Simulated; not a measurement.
# Si4As3: what a guessed cell relaxes into

Aim: relax a trial structure of Si4As3 and see where it ends.

Computed with an electronic-structure code (DFT PBE, scalar-relativistic, plane waves, PAW, unless a step's input says otherwise).

## (1) The structure to begin with

The structure is cubic, space group P-43m (No. 215). Conventional cell: a = 5.296 Å, b = 5.296 Å, c = 5.296 Å, α = 90.00°, β = 90.00°, γ = 90.00°. Around Si (site symmetry 3m) lie 3 As at 2.28 Å. Around As (site symmetry -42m) lie 4 Si at 2.28 Å.

Coordinates:

```cif
data_structure
_symmetry_space_group_name_H-M 'P 1'
_symmetry_Int_Tables_number 1
_cell_length_a 5.2961
_cell_length_b 5.2961
_cell_length_c 5.2961
_cell_angle_alpha 90.000
_cell_angle_beta 90.000
_cell_angle_gamma 90.000
_cell_volume 148.55
loop_
_atom_site_label
_atom_site_type_symbol
_atom_site_fract_x
_atom_site_fract_y
_atom_site_fract_z
_atom_site_occupancy
Si1 Si 0.24569 0.24569 0.75431 1
Si2 Si 0.75431 0.75431 0.75431 1
Si3 Si 0.24569 0.75431 0.24569 1
Si4 Si 0.75431 0.24569 0.24569 1
As1 As 0.00000 0.00000 0.50000 1
As2 As 0.50000 0.00000 0.00000 1
As3 As 0.00000 0.50000 0.00000 1
```

The cell is invented: 3-, 4-connected net, the two elements on its two kinds of vertex (P-43m, No. 215). Lengths come from tabulated atomic sizes and are only a guess.

## (2) Probe: one point on a coarse mesh

input.yaml

```yaml
crystal:
  lattice:
    - [5.29610981, 0.0, 0.0]
    - [0.0, 5.29610981, 0.0]
    - [0.0, 0.0, 5.29610981]
  atoms:
    - { symbol: Si, position: [0.245687, 0.245687, 0.754313] }
    - { symbol: Si, position: [0.754313, 0.754313, 0.754313] }
    - { symbol: Si, position: [0.245687, 0.754313, 0.245687] }
    - { symbol: Si, position: [0.754313, 0.245687, 0.245687] }
    - { symbol: As, position: [0.0, 0.0, 0.5] }
    - { symbol: As, position: [0.5, 0.0, 0.0] }
    - { symbol: As, position: [0.0, 0.5, 0.0] }
basis:
  ecutwfc: 420
kpoints:
  mp_grid: { grid: [4, 4, 4] }
hamiltonian:
  xc: pbe
scf:
  occupations: { method: gaussian, width: 0.1 }
  lower_state_search: "off"
output:
  forces: true
  stress: true
  eigenvalues: true
```

Command:

```sh
$ dft run input.yaml --threads 1 --pin off --max-ram 2560MiB --backend cpu --events-out ev --progress --plain --runs-dir out
```

Standard output, cut to the lines that bear on the results:

```text
Warning: RAYON_NUM_THREADS=1 ignored (pool sized by the plan → 1); use --threads N
[...]
Pseudopotentials: kind: paw
Pseudopotential: Si, paw, valence charge 4, recommended cutoff 420 eV (normal), Si.paw
Pseudopotential: As, paw, valence charge 15, recommended cutoff 420 eV (normal), As.paw
Functional definition: PBE
[...]
Crystal: 7 atoms, lattice volume = 148.549 Å³
Basis set: ecut = 420 eV, 2945 PW (Γ), exchange–correlation on 72×72×72 points (8 copies of the dense FFT grid, shifted against one another)
Bands: 38, of which v1, the nominal top of the filled ones, is band 31 counted from 1 (30 counted from 0)
Symmetry: 24 space group operations
Space group: P-43m (ITA 215), of the structure as read, at distance tolerance 5.3e-5 Å
[...]
Free energy (F): -17105.973402 eV
[...]
E sigma→0 (E₀):  -17105.951719 eV
Entropy (-TS):   -0.043366 eV (-6.195 meV/atom)
Fermi energy:    8.518474 eV
[...]
--- Forces (eV/Å), atoms counted from 1 ---
  atom   1  Si     1.86473380     1.86473380    -1.86473380
  atom   2  Si    -1.86473380    -1.86473380    -1.86473380
  atom   3  Si     1.86473380    -1.86473380     1.86473380
  atom   4  Si    -1.86473380     1.86473380     1.86473380
  atom   5  As     0.00000000    -0.00000000    -0.00000000
  atom   6  As     0.00000000    -0.00000000    -0.00000000
  atom   7  As     0.00000000     0.00000000     0.00000000
[...]
--- Stress (GPa, compression-positive) ---
       13.101529       0.000000       0.000000
        0.000000      13.101529       0.000000
        0.000000       0.000000      13.101529
  P = ⅓ Tr σ = 13.1015 GPa (131.015 kbar)
--- Band table (eV; the first three rows and the last of 10) ---
[...]
```

Wall time 4.5 s (1 thread of Arm Neoverse V2, shared host); peak memory 0.33 GiB.

Read-out: pressure 13.1 GPa, largest force 3.23 eV/Å, gap on this mesh none (metal). A guess like this is first relaxed loosely on the coarse mesh.

(Continued in part 2 of 3.)
